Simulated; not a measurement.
# NH on Ru (Ruthenium) (111)

Aim: for Ru (Ruthenium), cut and relax a (111) slab, then find where and how strongly NH adsorbs.

Computed with an electronic-structure code (DFT PBE, scalar-relativistic, plane waves, PAW, unless a step's input says otherwise).

1 further run of the same task is left out (set aside as unsound or not needed). Runs told in other sessions of the task aren't counted.

### 1 The structure to begin with

It takes space group P6_3/mmc (No. 194, hexagonal). Conventional cell: a = 2.720 Å, b = 2.720 Å, c = 4.297 Å, α = 90.00°, β = 90.00°, γ = 120.00°. Around Ru (site symmetry -6m2) lie 12 Ru at 2.66 to 2.72 Å.

Structure file:

```
CELL_PARAMETERS angstrom
2.72003 0.00000 0.00000
-1.36001 2.35561 0.00000
0.00000 0.00000 4.29677
ATOMIC_POSITIONS crystal
Ru 0.33333 0.66667 0.25000
Ru 0.66667 0.33333 0.75000
```

This cell was relaxed beforehand with the same method: volume 13.77 Å³/atom, gap on the mesh none (metal).

### 2 Cutting the slab

Miller indices refer to the conventional cell of the relaxed bulk, P6_3/mmc (No. 194): a = 2.720 Å, b = 2.720 Å, c = 4.297 Å, α = 90.00°, β = 90.00°, γ = 120.00°.

A (111) slab, 6.5 Å thick as cut, with 17 Å of vacuum; its outer planes are Ru (top) and Ru (bottom).

The slab as cut. Its planes from the bottom up:

| plane | atoms per cell | height over the lowest (Å) |
| --- | --- | --- |
| 1 | Ru | 0.00 |
| 2 | Ru | 0.65 |
| 3 | Ru | 1.30 |
| 4 | Ru | 1.94 |
| 5 | Ru | 2.59 |
| 6 | Ru | 3.24 |
| 7 | Ru | 3.89 |
| 8 | Ru | 4.54 |
| 9 | Ru | 5.19 |
| 10 | Ru | 5.83 |
| 11 | Ru | 6.48 |

### 3 Relaxing the clean slab

Input file input.yaml:

```yaml
crystal:
  lattice:
    - [4.711221656, 0.0, 0.0]
    - [-2.355610828, 4.5068683396, 0.0]
    - [0.0, 0.0, 23.4830609425]
  atoms:
    - { symbol: Ru, position: [0.2347530605, 0.1361727876, 0.3619630346] }
    - { symbol: Ru, position: [0.1286542847, 0.5906419027, 0.3895704277] }
    - { symbol: Ru, position: [0.6892221755, 0.0451110178, 0.4171778207] }
    - { symbol: Ru, position: [0.5831233997, 0.4995801328, 0.4447852138] }
    - { symbol: Ru, position: [0.1436912906, 0.9540492479, 0.4723926069] }
    - { symbol: Ru, position: [0.0375925148, 0.4085183629, 0.5] }
    - { symbol: Ru, position: [0.5981604057, 0.862987478, 0.5276073931] }
    - { symbol: Ru, position: [0.4920616299, 0.317456593, 0.5552147862] }
    - { symbol: Ru, position: [0.0526295207, 0.7719257081, 0.5828221793] }
    - { symbol: Ru, position: [0.9465307449, 0.2263948232, 0.6104295723] }
    - { symbol: Ru, position: [0.5070986358, 0.6808639382, 0.6380369654] }
basis:
  ecutwfc: 420
kpoints:
  mp_grid: { grid: [7, 7, 1] }
hamiltonian:
  xc: pbe
scf:
  occupations: { method: gaussian, width: 0.1 }
output:
  forces: true
  eigenvalues: true
relax:
  adjacent_minimum: "off"
  f_tol: 0.03
  max_steps: 70
  constraints: [{ sites: [0, 1, 2, 3, 4] }]
efield:
  axis: 3
  dipole_correction: true
```

Started as:

```sh
dft run input.yaml --threads 4 --pin off --max-ram 10240MiB --backend cpu --events-out ev --progress --plain --runs-dir out
```

Standard output:

```text
Warning: RAYON_NUM_THREADS=4 ignored (pool sized by the plan → 4); use --threads N
Engine: dft, x86_64-unknown-linux-gnu
Pseudopotentials: kind: paw
Pseudopotential: Ru, paw, valence charge 16, recommended cutoff 420 eV (normal), Ru.paw
Functional definition: PBE
  parameter kappa = 0.804
  parameter beta = 0.06672455060314922
  exchange = pbe_x(kappa = kappa, mu = beta*pi^2/3)
  correlation = pbe_c(beta = beta)
Crystal: 11 atoms, lattice volume = 498.612 Å³
Basis set: ecut = 420 eV, 9731 PW (Γ), exchange–correlation on 64×72×320 points (8 copies of the dense FFT grid, shifted against one another)
Bands: 106, of which v1, the nominal top of the filled ones, is band 88 counted from 1 (87 counted from 0)
Symmetry: 1 space group operations
k-points: 25 of 49 (time reversal used)
Non-local potential: Ru, projectors of the file, l = 0: 3, l = 1: 2, l = 2: 2, l = 3: 1
PAW form: soft (Blöchl's): semilocal exchange-correlation on the pseudo side does not see the compensation charge
PAW one-centre angular grid: Ru, 590 points (default); XC on 64 Gauss nodes
Initial density: superposition of atomic densities (neutral atoms: chi_scale 0, normalization atom), corrected by the library's trained network
Initial wavefunctions: pseudopotential atomic-orbital guess
Functional: x = pbe(κ = 0.804, μ = 0.2195149727645171), c = pbe(β = 0.06672455060314922)
SCF iter   1: F=—  HF=-64656.392663 eV  |F-HF|=—  |Δ(HF+E_count)|=         —  Δρ=7.01e-3  dr2=3.87e-1  ethr=1.77e-3  p=-0.000 e·Å  D=-3.41e-12 V/Å  ΔV_dip=0.00 eV  dr2_dipole=5.78e-8  V_vac-E_F(+/−)=4.21/4.21 eV  ⟨swp⟩=7.8  Hψ=10991  notcnv=0
efield: sawtooth ramp at fractional position 0.9500 (placed from the atoms, in the widest stretch of the axis that holds none; the zero of the levels goes with the place), width 0.1000; the density the first Hamiltonian is built on has a dipole p = -0.000 e·Å; the dipole correction subtracts the counter field D = -3.41e-12 V/Å, which shifts the + side's vacuum level by +0.00 eV against the − side's; the planar-averaged density in the ramp window peaks in size at 6.2e-6 e/Å³
preconditioner: auto → LDOS  [metal: Δε(μ)=0.027 eV  Ē_g=3.985 eV  σ=0.100 eV  W_gap=0.15  n_scr=94 (ndim 8)  ℏωp=15.6 eV  f_vac=0.610  D(μ)=16.14/eV (n_scr^D=108)  β→1.0]
SCF iter   2: F=—  HF=-64656.405560 eV  |F-HF|=—  |Δ(HF+E_count)|=   1.29e-2  Δρ=3.21e-3  dr2=3.43e-2  ethr=2.20e-4  p=0.000 e·Å  D=2.28e-5 V/Å  ΔV_dip=-0.00 eV  dr2_dipole=7.11e-8  V_vac-E_F(+/−)=4.30/4.30 eV  ⟨swp⟩=2.4  Hψ=4484  notcnv=0  defer=53
SCF iter   3: F=—  HF=-64656.400898 eV  |F-HF|=—  |Δ(HF+E_count)|=   4.66e-3  Δρ=1.25e-3  dr2=1.53e-2  ethr=1.95e-5  p=0.000 e·Å  D=7.90e-6 V/Å  ΔV_dip=-0.00 eV  dr2_dipole=6.23e-8  V_vac-E_F(+/−)=4.33/4.33 eV  ⟨swp⟩=2.8  Hψ=5767  notcnv=0  defer=53
SCF iter   4: F=—  HF=-64656.399334 eV  |F-HF|=—  |Δ(HF+E_count)|=   1.56e-3  Δρ=5.27e-4  dr2=1.42e-3  ethr=8.70e-6  p=0.000 e·Å  D=4.33e-6 V/Å  ΔV_dip=-0.00 eV  dr2_dipole=2.56e-9  V_vac-E_F(+/−)=4.34/4.34 eV  ⟨swp⟩=2.1  Hψ=3476  notcnv=0  defer=53
SCF iter   5: F=—  HF=-64656.399221 eV  |F-HF|=—  |Δ(HF+E_count)|=   1.13e-4  Δρ=8.41e-5  dr2=8.26e-5  ethr=8.07e-7  p=0.000 e·Å  D=4.26e-6 V/Å  ΔV_dip=-0.00 eV  dr2_dipole=4.52e-10  V_vac-E_F(+/−)=4.34/4.34 eV  ⟨swp⟩=2.4  Hψ=3917  notcnv=0  defer=51
SCF iter   6: F=-64656.399251 eV  HF=-64656.399250 eV  |F-HF|=1.47e-6  |Δ(HF+E_count)|=   2.82e-5  Δρ=2.53e-5  dr2=5.07e-6  ethr=1.28e-8  p=0.000 e·Å  D=1.44e-6 V/Å  ΔV_dip=-0.00 eV  dr2_dipole=1.65e-10  V_vac-E_F(+/−)=4.35/4.35 eV  ⟨swp⟩=12.8  Hψ=12303  notcnv=0
SCF 1 converged in 6 iterations: F = -64656.399251 eV  dr2 = 5.07e-6
relax step   1: F+E_penalty+E_count = -64656.39925105 eV  Δ(F+E_penalty+E_count) = +0.000e0 eV  max|allowed force component| = 1.807e0 eV/Å  Δτ_max = 0.0000 Å  (6 SCF iters, dr2 threshold 2.25e-5 eV, accepted)
[... 13 lines left out ...]
relax step   2: F+E_penalty+E_count = -64656.60638576 eV  Δ(F+E_penalty+E_count) = -2.071e-1 eV  max|allowed force component| = 5.239e-1 eV/Å  Δτ_max = 0.1948 Å  (7 SCF iters, dr2 threshold 1.00e-4 eV, accepted)
[... 8 lines left out ...]
relax step   3: F+E_penalty+E_count = -64656.62059064 eV  Δ(F+E_penalty+E_count) = -1.420e-2 eV  max|allowed force component| = 7.879e-2 eV/Å  Δτ_max = 0.0378 Å  (5 SCF iters, dr2 threshold 1.72e-5 eV, accepted)
[... 10 lines left out ...]
relax step   4: F+E_penalty+E_count = -64656.62177640 eV  Δ(F+E_penalty+E_count) = -1.186e-3 eV  max|allowed force component| = 3.992e-2 eV/Å  Δτ_max = 0.0130 Å  (7 SCF iters, accepted)
[... 8 lines left out ...]
relax step   5: F+E_penalty+E_count = -64656.62199048 eV  Δ(F+E_penalty+E_count) = -2.141e-4 eV  max|allowed force component| = 1.604e-2 eV/Å  Δτ_max = 0.0051 Å  (5 SCF iters, accepted)
SCF converged after 5 iterations
Free energy (F): -64656.621990 eV
Harris-Foulkes:  -64656.621990 eV  (|F-HF|=2.86e-7)
Internal energy: -64656.545465 eV  (E = F + TS)
E sigma→0 (E₀):  -64656.583728 eV
Entropy (-TS):   -0.076526 eV (-6.957 meV/atom)
Fermi energy:    4.019026 eV
Dipole field:    D = -0.003647 V/Å  (p = -0.010050 e·Å, saw-weighted, corrected)
Work function:   Φ+ = 4.4066 eV   Φ− = 4.3210 eV
Levels:          The Fermi level and band energies are counted from a zero that moves with the ramp; work functions are not
--- Per-component energies (eV) ---
  E_band       = -3968.312174
  E_kinetic    = 5643.123331
  E_local      = -267454.902830  (includes V_loc(G=0)·N_el)
  E_nonlocal   = 3784.438511
  E_hartree    = 129558.290047
  E_xc         = -2082.466353
  E_vxc        = -2612.604308  (∫ρ·V_xc dr)
  E_paw        = -38072.044369  (= ΣΔE_a)
  E_vpaw       = -2444.938732  (= ΣTr[D̂ρ^β])
  E_aug_tail   = -0.002085  (compensation charges beyond the density's cutoff)
  E_efield     = 0.000018  (sawtooth field / dipole correction)
  E_vefield    = -0.019920  (∫n·V_field dr)
  E_ewald      = 103967.018265
  E_smearing   = -0.076526  (= −TS)
  E_closure    = 0.000000  (closes the sum)
  Σ components = -64656.621990   (vs F -64656.621990, Δ=0.00e0)
--- Forces (eV/Å), atoms counted from 1 ---
  atom   1  Ru     0.20336316    -0.04871712     1.79707064
  atom   2  Ru    -0.12538737     0.03034108     0.45869547
  atom   3  Ru     0.07668319     0.15642486    -0.68049564
  atom   4  Ru     0.20891321    -0.30326375    -0.85662406
  atom   5  Ru    -0.35940264     0.16898643    -0.72521007
  atom   6  Ru    -0.00759250    -0.00857118     0.00374122
  atom   7  Ru    -0.00886167     0.00220417     0.00402649
  atom   8  Ru    -0.00457517    -0.00082019     0.00244176
  atom   9  Ru     0.00364391     0.00567135     0.00060537
  atom  10  Ru     0.00127171    -0.01603852    -0.00090682
  atom  11  Ru     0.01198799     0.01377431    -0.00328106
  max |Σ_I F_I| component: 6.33e-5 eV/Å
--- Band table (eV; the first three rows and the last of 25) ---
  k-point 0: bands = ["-69.1282", "-69.0235", "-68.9895", "-68.9835", "-68.9481", "-68.7990", "-68.7758", "-68.5922", "-68.5674", "-68.4533", "-68.2725", "-39.5426", "-39.4599", "-39.4515", "-39.3490", "-39.2613", "-39.2175", "-39.1707", "-39.1639", "-39.1157", "-39.0534", "-38.9205", "-38.8787", "-38.8554", "-38.8495", "-38.7901", "-38.7354", "-38.7222", "-38.6833", "-38.6740", "-38.6359", "-38.6166", "-38.5967", "-38.5644", "-38.5191", "-38.4692", "-38.4260", "-38.3973", "-38.3790", "-38.3176", "-38.2904", "-38.2204", "-38.1781", "-38.1420", "-3.1930", "-1.6194", "-1.5862", "-1.4567", "-1.4330", "-0.7683", "-0.7030", "-0.6511", "-0.5102", "-0.3696", "-0.2611", "-0.1144", "-0.0490", "0.0638", "0.1691", "0.3881", "0.6683", "0.9122", "1.0771", "1.1830", "1.2920", "1.4121", "1.4611", "1.5832", "1.6734", "1.8876", "1.9319", "1.9513", "2.0863", "2.1009", "2.2512", "2.3998", "2.4449", "2.5531", "2.6231", "2.7876", "2.8470", "2.9171", "3.1426", "3.2213", "3.2509", "3.5603", "3.5652", "3.7940", "3.9187", "4.0550", "4.3331", "4.4795", "4.5632", "4.6291", "4.7629", "4.9469", "5.1544", "5.1936", "5.2042", "5.2889", "5.4038", "5.5228", "6.1854", "6.7359", "7.9287", "8.1232"]
[... 3 lines left out ...]
--- Relaxed structure (5 steps of the walk, 5 accepted, 0 SCFs on fresh bases) ---
  F+E_penalty+E_count = -64656.62199048 eV   max|allowed force component| = 1.604e-2 eV/Å
  atoms:
    - { symbol: Ru, position: [0.2347530605, 0.1361727876, 0.3619630346] }
    - { symbol: Ru, position: [0.1286542847, 0.5906419027, 0.38957042770000005] }
    - { symbol: Ru, position: [0.6892221755, 0.0451110178, 0.41717782070000003] }
    - { symbol: Ru, position: [0.5831233997, 0.4995801328, 0.4447852138] }
    - { symbol: Ru, position: [0.14369129059999997, 0.9540492479, 0.47239260690000007] }
    - { symbol: Ru, position: [0.03791980404791462, 0.40759416354787537, 0.4987914851346251] }
    - { symbol: Ru, position: [0.5932794418054805, 0.860837152336756, 0.526178900309362] }
    - { symbol: Ru, position: [0.4962070297828747, 0.31907075581588973, 0.5556297458231753] }
    - { symbol: Ru, position: [0.05651448764341821, 0.7685475609243634, 0.5827753515157166] }
    - { symbol: Ru, position: [0.9457921048301006, 0.22227107166811616, 0.6062979161996973] }
    - { symbol: Ru, position: [0.5117703632026641, 0.6820960460356792, 0.6298744088126119] }
```

Run time: 2.3 min. Hardware: 4 threads of Intel Xeon Platinum 8488C (Sapphire Rapids), shared host; peak memory 1.9 GiB.

The steps of the relaxation:

```
step  energy from step 1 (eV/cell)  largest force component (eV/Å)
   1                        0.0000                          1.8070
   2                       -0.2071                          0.5239
   3                       -0.2213                          0.0788
   4                       -0.2225                          0.0399
   5                       -0.2227                          0.0160
```

Step 1 is the start.

A dipole layer in the vacuum cancels the field that periodic copies would set up if the slab's two faces differ.

Atoms 1, 2, 3, 4, 5 (counted from 1; the input counts from 0) are held at their places.

This gives work function 4.41 eV (top face), 4.32 eV (bottom face); dipole along +c -0.010 e·Å per cell.

Plane-averaged electrostatic potential energy of an electron across the slab, counted from the Fermi level:

(z (Å), V (eV)): (2.64, 4.32), (2.94, 4.32), (3.23, 4.32), (3.82, 4.32), (4.11, 4.32), (4.40, 4.32), (4.70, 4.32), (5.28, 4.31), (5.58, 4.31), (5.87, 4.29), (6.16, 4.26), (6.75, 4.06), (7.04, 3.78), (7.34, 3.20), (7.63, 1.85), (8.22, -5.81), (8.51, -10.00), (8.81, -12.69), (9.10, -13.59), (9.69, -14.19), (9.98, -14.32), (10.27, -14.42), (10.57, -14.50), (11.15, -14.89), (11.45, -14.97), (11.74, -14.86), (12.04, -14.59), (12.62, -13.98), (12.92, -14.06), (13.21, -14.57), (13.50, -15.44), (14.09, -16.38), (14.38, -15.68), (14.68, -13.07), (14.97, -8.45), (15.56, 0.80), (15.85, 2.85), (16.14, 3.67), (16.44, 4.05), (17.03, 4.32), (17.32, 4.37), (17.61, 4.39), (17.91, 4.40), (18.49, 4.40), (18.79, 4.41), (19.08, 4.41), (19.37, 4.41), (19.96, 4.41), (20.25, 4.41), (20.55, 4.41)

[end of part 1 of 4]
